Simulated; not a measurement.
**BF₂H₃Sn: single points with varied inputs**

Aim: run BF₂H₃Sn under a spread of inputs, and see what each costs and gives.

Method: the settings change from run to run; program: unnamed code, Gaussian basis.

1 further run of the same task is left out (for a known fault of the program).

## Step 1: The geometry

The structure was relaxed beforehand with PBE0-D4 in a triple-zeta def2 set. Sn takes a core potential in def2 sets; no spin-orbit term is included.

SMILES `F[B](F)[SnH3]`, 7 atoms, charge 0, spin multiplicity 1.

Atoms are counted from 1 here; the program's logs count them from 0.

Bond lengths: F1–B2 1.317 Å, B2–F3 1.318 Å, B2–Sn4 2.266 Å, Sn4–H5 1.704 Å, Sn4–H6 1.705 Å, Sn4–H7 1.705 Å. Angles: F1–B2–F3 116.6°, F1–B2–Sn4 122.1°, F3–B2–Sn4 121.4°, B2–Sn4–H5 110.9°, B2–Sn4–H6 109.9°, B2–Sn4–H7 109.9°, H5–Sn4–H6 108.9°, H5–Sn4–H7 108.9°, H6–Sn4–H7 108.2°.

## Step 2: PBE/def2-SVP

Set apart from the defaults: density fitting with def2-universal-jkfit, D3(BJ) dispersion, high accuracy.

The input, in.yaml:

```yaml
crystal:
  periodic: [false, false, false]
  atoms:
    - {symbol: F, position_ang: [1.514573, -1.723948, 0.496413]}
    - {symbol: B, position_ang: [0.321150, -1.175801, 0.597742]}
    - {symbol: F, position_ang: [-0.565829, -1.824658, 1.324798]}
    - {symbol: Sn, position_ang: [-0.193605, 0.782355, -0.420677]}
    - {symbol: H, position_ang: [1.144887, 1.387122, -1.284091]}
    - {symbol: H, position_ang: [-0.668632, 1.935174, 0.742208]}
    - {symbol: H, position_ang: [-1.491343, 0.551855, -1.502192]}
basis:
  gaussian: {orbitals: def2-SVP, fitting: {mean_field: def2-universal-jkfit}}
hamiltonian: {xc: {name: PBE}, dispersion: d3bj}
accuracy: high
```

Run with:

```sh
dft run in.yaml --threads 2 --pin off --events-out ev --progress --plain --max-ram 4352MiB
```

Log:

```text
Functional definition: PBE
  name "PBE"
  cite "Perdew, Burke & Ernzerhof, Phys. Rev. Lett. 77, 3865 (1996) doi:10.1103/PhysRevLett.77.3865"
  parent pbe
  parameter kappa = 0.804
  parameter beta = 0.06672455060314922
  exchange = pbe_x(kappa = kappa, mu = beta*pi^2/3)
  correlation = pbe_c(beta = beta)
501 factors; integrals over basis functions are off by at most 3.6e-1 eV
mean field evaluation 1: about -11979.2417 eV, gradient 3.4e1 eV
mean field evaluation 2: about -11976.2936 eV, gradient 5.8e1 eV
mean field evaluation 4: about -11981.2233 eV, gradient 1.1e0 eV
mean field evaluation 8: about -11981.2279 eV, gradient 2.9e-2 eV
mean field evaluation 16: about -11981.2279 eV, gradient 1.1e-7 eV
mean field -11981.22794174 eV, -440.3020056910 hartree, gradient 1.0e-8 eV, S^2 0.000000; 0 other end points of the search recorded, 0 dependent functions left out
reference -11981.22794568 eV, -440.3020058358 hartree; 24, 24 occupied and 59, 59 virtual orbitals, 501 factors
Total energy: -11981.33370021 eV, -440.3058922431 hartree
```

It took 2.1 s on 2 threads of Arm Neoverse V1, shared host.

## Step 3: wB97M-V/def2-SVP

Edit in.yaml of step 2 so:

```diff
@@ -11,4 +11,4 @@
 basis:
-  gaussian: {orbitals: def2-SVP, fitting: {mean_field: def2-universal-jkfit}}
-hamiltonian: {xc: {name: PBE}, dispersion: d3bj}
-accuracy: high
+  gaussian: {orbitals: def2-SVP}
+hamiltonian: {xc: {name: wB97M-V}}
+output: {forces: true}
```

Same command.

Log (excerpt; [...] marks lines left out):

```text
Functional definition: wB97M-V
  name "wB97M-V"
  cite "Mardirossian & Head-Gordon, J. Chem. Phys. 144, 214110 (2016) doi:10.1063/1.4952647"
  cite "Becke, J. Chem. Phys. 107, 8554 (1997) doi:10.1063/1.475007"
  cite "Vydrov & Van Voorhis, J. Chem. Phys. 133, 244103 (2010) doi:10.1063/1.3521275"
  # Of w^i u^j: cxij and so on, Table III.
[...]
  gx(w, u) = 1 - cx + cx01*u + cx10*w
  gss(w, u) = css00 + css04*u^4 + css10*w + css20*w^2 + css43*w^4*u^3
  gos(w, u) = cos00 + cos10*w + (cos20 + cos21*u)*w^2 + (cos60 + cos61*u)*w^6
[...]
      + integral(e_c_pw_mod_opposite_spin*gos(b97_w_opposite, b97_u_opposite)) + vv10(b, c)
891 factors; integrals over basis functions are off by at most 8.0e-4 eV
231 factors; integrals over basis functions are off by at most 5.8e-6 eV
[...]
mean field -11984.55118731 eV, -440.4241327131 hartree, gradient 8.0e-5 eV, S^2 0.000000; 0 other end points of the search recorded, 0 dependent functions left out
[...]
reference -11984.55123365 eV, -440.4241344161 hartree; 24, 24 occupied and 59, 59 virtual orbitals, 891 factors
Total energy: -11984.55123365 eV, -440.4241344161 hartree
Atom 0 at     1.514573    -1.723948     0.496413 Å, force     0.151527    -0.046170    -0.027461 eV/Å
Atom 1 at     0.321150    -1.175801     0.597742 Å, force    -0.045646     0.194695    -0.103056 eV/Å
Atom 2 at    -0.565829    -1.824658     1.324798 Å, force    -0.127382    -0.054154     0.080179 eV/Å
Atom 3 at    -0.193605     0.782355    -0.420677 Å, force     0.023776    -0.089714     0.046768 eV/Å
Atom 4 at     1.144887     1.387122    -1.284091 Å, force    -0.003855    -0.002515     0.002924 eV/Å
Atom 5 at    -0.668632     1.935174     0.742208 Å, force    -0.000187    -0.002650    -0.002358 eV/Å
Atom 6 at    -1.491343     0.551855    -1.502192 Å, force     0.001767     0.000509     0.003005 eV/Å
Dipole moment:    -0.023341     0.096285    -0.050872 e Å
```

It took 7 s on 2 threads of Arm Neoverse V1, shared host.

Largest force 0.225 eV/Å, dipole 0.53 D.

## Step 4: PBE-QIDH/def2-TZVPP

Edit in.yaml of step 3 so:

```diff
@@ -11,4 +11,4 @@
 basis:
-  gaussian: {orbitals: def2-SVP}
-hamiltonian: {xc: {name: wB97M-V}}
+  gaussian: {orbitals: def2-TZVPP}
+hamiltonian: {xc: {name: PBE-QIDH}}
 output: {forces: true}
```

Same command.

Log (excerpt; [...] marks lines left out):

```text
Functional definition: PBE-QIDH
  name "PBE-QIDH"
  cite "Brémond, Sancho-García, Pérez-Jiménez & Adamo, J. Chem. Phys. 141, 031101 (2014) doi:10.1063/1.4890314"
  cite "Perdew, Burke & Ernzerhof, Phys. Rev. Lett. 77, 3865 (1996) doi:10.1103/PhysRevLett.77.3865"
[...]
1305 factors; integrals over basis functions are off by at most 1.0e-3 eV
[...]
mean field -11974.07363172 eV, -440.0390896470 hartree, gradient 4.4e-6 eV, S^2 0.000000; 0 other end points of the search recorded, 0 dependent functions left out
7 core orbitals not correlated: weight in the atoms' cores, before any rotation towards them, 1.000 or more for the frozen orbitals, at most 0.000 for the correlated occupied ones
reference -11974.07364689 eV, -440.0390902048 hartree; 17, 17 occupied and 161, 161 virtual orbitals, 1305 factors
second order -28.03717945 eV of doubles, -0.00000000 eV of singles
[...]
Total energy: -11983.41937338 eV, -440.3825393183 hartree
Atom 0 at     1.514573    -1.723948     0.496413 Å, force    -0.214584     0.086925     0.025252 eV/Å
Atom 1 at     0.321150    -1.175801     0.597742 Å, force     0.015260    -0.048952     0.024872 eV/Å
Atom 2 at    -0.565829    -1.824658     1.324798 Å, force     0.163827     0.107869    -0.127053 eV/Å
Atom 3 at    -0.193605     0.782355    -0.420677 Å, force    -0.027542     0.063830    -0.029082 eV/Å
Atom 4 at     1.144887     1.387122    -1.284091 Å, force    -0.168891    -0.082428     0.112685 eV/Å
Atom 5 at    -0.668632     1.935174     0.742208 Å, force     0.064141    -0.150694    -0.144728 eV/Å
Atom 6 at    -1.491343     0.551855    -1.502192 Å, force     0.167788     0.023449     0.138054 eV/Å
Dipole moment:    -0.029780     0.127192    -0.067563 e Å
```

It took 15 s on 2 threads of Arm Neoverse V1, shared host; peak memory 0.6 GiB.

Largest force 0.234 eV/Å, dipole 0.71 D.

## Step 5: r2SCANh/ANO-RCC-VTZP

Set apart from the defaults: high accuracy.

Edit in.yaml of step 4 so:

```diff
@@ -11,4 +11,5 @@
 basis:
-  gaussian: {orbitals: def2-TZVPP}
-hamiltonian: {xc: {name: PBE-QIDH}}
+  gaussian: {orbitals: ANO-RCC-VTZP}
+hamiltonian: {xc: {name: r2SCANh}}
+accuracy: high
 output: {forces: true}
```

Launched as before.

Log (excerpt; [...] marks lines left out):

```text
Functional definition: r2SCANh
  name "r2SCANh"
  cite "Bursch, Neugebauer, Ehlert & Grimme, J. Chem. Phys. 156, 134105 (2022) doi:10.1063/5.0086040"
  cite "Furness, Kaplan, Ning, Perdew & Sun, J. Phys. Chem. Lett. 11, 8208 (2020) doi:10.1021/acs.jpclett.0c02405"
  cite "Furness, Kaplan, Ning, Perdew & Sun, J. Phys. Chem. Lett. 11, 9248 (2020) doi:10.1021/acs.jpclett.0c03077"
  parent r2scan
[...]
3808 factors; integrals over basis functions are off by at most 4.9e-9 eV
[...]
mean field -174237.53205679 eV, -6403.1112006459 hartree, gradient 2.9e-8 eV, S^2 0.000000; 0 other end points of the search recorded, 0 dependent functions left out
[...]
reference -174237.53206006 eV, -6403.1112007662 hartree; 38, 38 occupied and 162, 162 virtual orbitals, 3808 factors
Total energy: -174237.53206006 eV, -6403.1112007662 hartree
Relativity: scalar
Atom 0 at     1.514573    -1.723948     0.496413 Å, force    -0.036707     0.010058     0.007183 eV/Å
Atom 1 at     0.321150    -1.175801     0.597742 Å, force     0.008364    -0.025982     0.013185 eV/Å
Atom 2 at    -0.565829    -1.824658     1.324798 Å, force     0.029335     0.015154    -0.020295 eV/Å
Atom 3 at    -0.193605     0.782355    -0.420677 Å, force    -0.002146     0.018032    -0.010167 eV/Å
Atom 4 at     1.144887     1.387122    -1.284091 Å, force    -0.023668    -0.007751     0.013408 eV/Å
Atom 5 at    -0.668632     1.935174     0.742208 Å, force     0.004801    -0.017483    -0.022412 eV/Å
Atom 6 at    -1.491343     0.551855    -1.502192 Å, force     0.020021     0.007972     0.019096 eV/Å
Dipole moment:    -0.028760     0.114439    -0.060075 e Å
```

Wall time 6.2 min (2 threads of Arm Neoverse V1, shared host); peak memory 1.6 GiB.

Largest force 0.039 eV/Å, dipole 0.64 D.

## Step 6: SPW92/def2-SVP

Set apart from the defaults: high accuracy.

Edit in.yaml of step 5 so:

```diff
@@ -11,4 +11,4 @@
 basis:
-  gaussian: {orbitals: ANO-RCC-VTZP}
-hamiltonian: {xc: {name: r2SCANh}}
+  gaussian: {orbitals: def2-SVP}
+hamiltonian: {xc: {name: SPW92}}
 accuracy: high
```

Same command.

Log (excerpt; [...] marks lines left out):

```text
Functional definition: SPW92
  name "SPW92"
  cite "Dirac, Proc. Camb. Phil. Soc. 26, 376 (1930) doi:10.1017/S0305004100016108"
  cite "Slater, Phys. Rev. 81, 385 (1951) doi:10.1103/PhysRev.81.385"
  cite "Perdew & Wang, Phys. Rev. B 45, 13244 (1992) doi:10.1103/PhysRevB.45.13244"
[...]
1930 factors; integrals over basis functions are off by at most 1.9e-8 eV
[...]
mean field -11935.81266997 eV, -438.6330252368 hartree, gradient 3.3e-8 eV, S^2 0.000000; 0 other end points of the search recorded, 0 dependent functions left out
[...]
reference -11935.81267378 eV, -438.6330253771 hartree; 24, 24 occupied and 59, 59 virtual orbitals, 1930 factors
Total energy: -11935.81267378 eV, -438.6330253771 hartree
Atom 0 at     1.514573    -1.723948     0.496413 Å, force    -0.188046     0.100642     0.007036 eV/Å
Atom 1 at     0.321150    -1.175801     0.597742 Å, force    -0.002534     0.003120    -0.000750 eV/Å
Atom 2 at    -0.565829    -1.824658     1.324798 Å, force     0.130465     0.117568    -0.120733 eV/Å
Atom 3 at    -0.193605     0.782355    -0.420677 Å, force     0.124733    -0.375716     0.186091 eV/Å
Atom 4 at     1.144887     1.387122    -1.284091 Å, force     0.099153     0.057357    -0.071768 eV/Å
Atom 5 at    -0.668632     1.935174     0.742208 Å, force    -0.051349     0.099924     0.083381 eV/Å
Atom 6 at    -1.491343     0.551855    -1.502192 Å, force    -0.112422    -0.002895    -0.083257 eV/Å
Dipole moment:    -0.021795     0.075469    -0.038602 e Å
```

Run time: 3.3 s. Hardware: 2 threads of Arm Neoverse V1, shared host.

Largest force 0.437 eV/Å, dipole 0.42 D.

## Step 7: r2SCAN50/def2-mTZVP

Set apart from the defaults: finite nuclei.

Edit in.yaml of step 6 so:

```diff
@@ -11,5 +11,4 @@
 basis:
-  gaussian: {orbitals: def2-SVP}
-hamiltonian: {xc: {name: SPW92}}
-accuracy: high
+  gaussian: {orbitals: def2-mTZVP, nuclear_model: gaussian}
+hamiltonian: {xc: {name: r2SCAN50}}
 output: {forces: true}
```

Same command.

Log (excerpt; [...] marks lines left out):

```text
Functional definition: r2SCAN50
  name "r2SCAN50"
  cite "Bursch, Neugebauer, Ehlert & Grimme, J. Chem. Phys. 156, 134105 (2022) doi:10.1063/5.0086040"
  cite "Furness, Kaplan, Ning, Perdew & Sun, J. Phys. Chem. Lett. 11, 8208 (2020) doi:10.1021/acs.jpclett.0c02405"
  cite "Furness, Kaplan, Ning, Perdew & Sun, J. Phys. Chem. Lett. 11, 9248 (2020) doi:10.1021/acs.jpclett.0c03077"
  parent r2scan
[...]
1010 factors; integrals over basis functions are off by at most 7.9e-4 eV
[...]
mean field -11991.69810850 eV, -440.6867772225 hartree, gradient 1.4e-5 eV, S^2 0.000000; 0 other end points of the search recorded, 0 dependent functions left out
[...]
reference -11991.69811815 eV, -440.6867775773 hartree; 24, 24 occupied and 78, 78 virtual orbitals, 1010 factors
Total energy: -11991.69811815 eV, -440.6867775773 hartree
Atom 0 at     1.514573    -1.723948     0.496413 Å, force    -0.579633     0.229309     0.071854 eV/Å
Atom 1 at     0.321150    -1.175801     0.597742 Å, force     0.094984    -0.375126     0.196743 eV/Å
Atom 2 at    -0.565829    -1.824658     1.324798 Å, force     0.448952     0.282812    -0.340014 eV/Å
Atom 3 at    -0.193605     0.782355    -0.420677 Å, force    -0.011512     0.025881    -0.011542 eV/Å
Atom 4 at     1.144887     1.387122    -1.284091 Å, force    -0.113219    -0.061098     0.079126 eV/Å
Atom 5 at    -0.668632     1.935174     0.742208 Å, force     0.045238    -0.109626    -0.093515 eV/Å
Atom 6 at    -1.491343     0.551855    -1.502192 Å, force     0.115190     0.007847     0.097348 eV/Å
Dipole moment:    -0.036989     0.158444    -0.084187 e Å
```

Run time: 4.2 s. Hardware: 2 threads of Arm Neoverse V1, shared host.

Largest force 0.630 eV/Å, dipole 0.88 D.

## Step 8: The runs in one table

| level | charge | multiplicity | geometry | functions | energy (eV) | time |
| --- | --- | --- | --- | --- | --- | --- |
| PBE/def2-SVP | 0 | 1 | relaxed | 83 | -11981.334 | 2.1 s |
| wB97M-V/def2-SVP | 0 | 1 | relaxed | 83 | -11984.551 | 7 s |
| PBE-QIDH/def2-TZVPP | 0 | 1 | relaxed | 185 | -11983.419 | 15 s |
| r2SCANh/ANO-RCC-VTZP | 0 | 1 | relaxed | 200 | -174237.532 | 6.2 min |
| SPW92/def2-SVP | 0 | 1 | relaxed | 83 | -11935.813 | 3.3 s |
| r2SCAN50/def2-mTZVP | 0 | 1 | relaxed | 102 | -11991.698 | 4.2 s |

## Step 9: Results

| quantity | value |
| --- | --- |
| runs | 6 |
| quickest | PBE/def2-SVP, 2.1 s |
| slowest | r2SCANh/ANO-RCC-VTZP, 6.2 min |
| spread of total energies, same state and geometry | 162301.7 eV |
| dipole, same state and geometry | 0.42 to 0.88 D |

What this shows: Run time spans a factor of 178, from PBE/def2-SVP to r2SCANh/ANO-RCC-VTZP. The jobs differ in tasks and options as well as level. The totals spread over 162302 eV; they can't be compared across methods or bases. Some of these runs are scalar-relativistic and others not, which shifts the totals of all-electron atoms past neon by eV; core potentials, where a basis has them, take the core out of the total altogether. At the PBE0-D4/def2-TZVP geometry and in the same state, runs without warnings or point charges leave forces up to 0.63 eV/Å (r2SCAN50/def2-mTZVP). At that geometry and state the dipole changes by 109 % between the lowest and highest value.
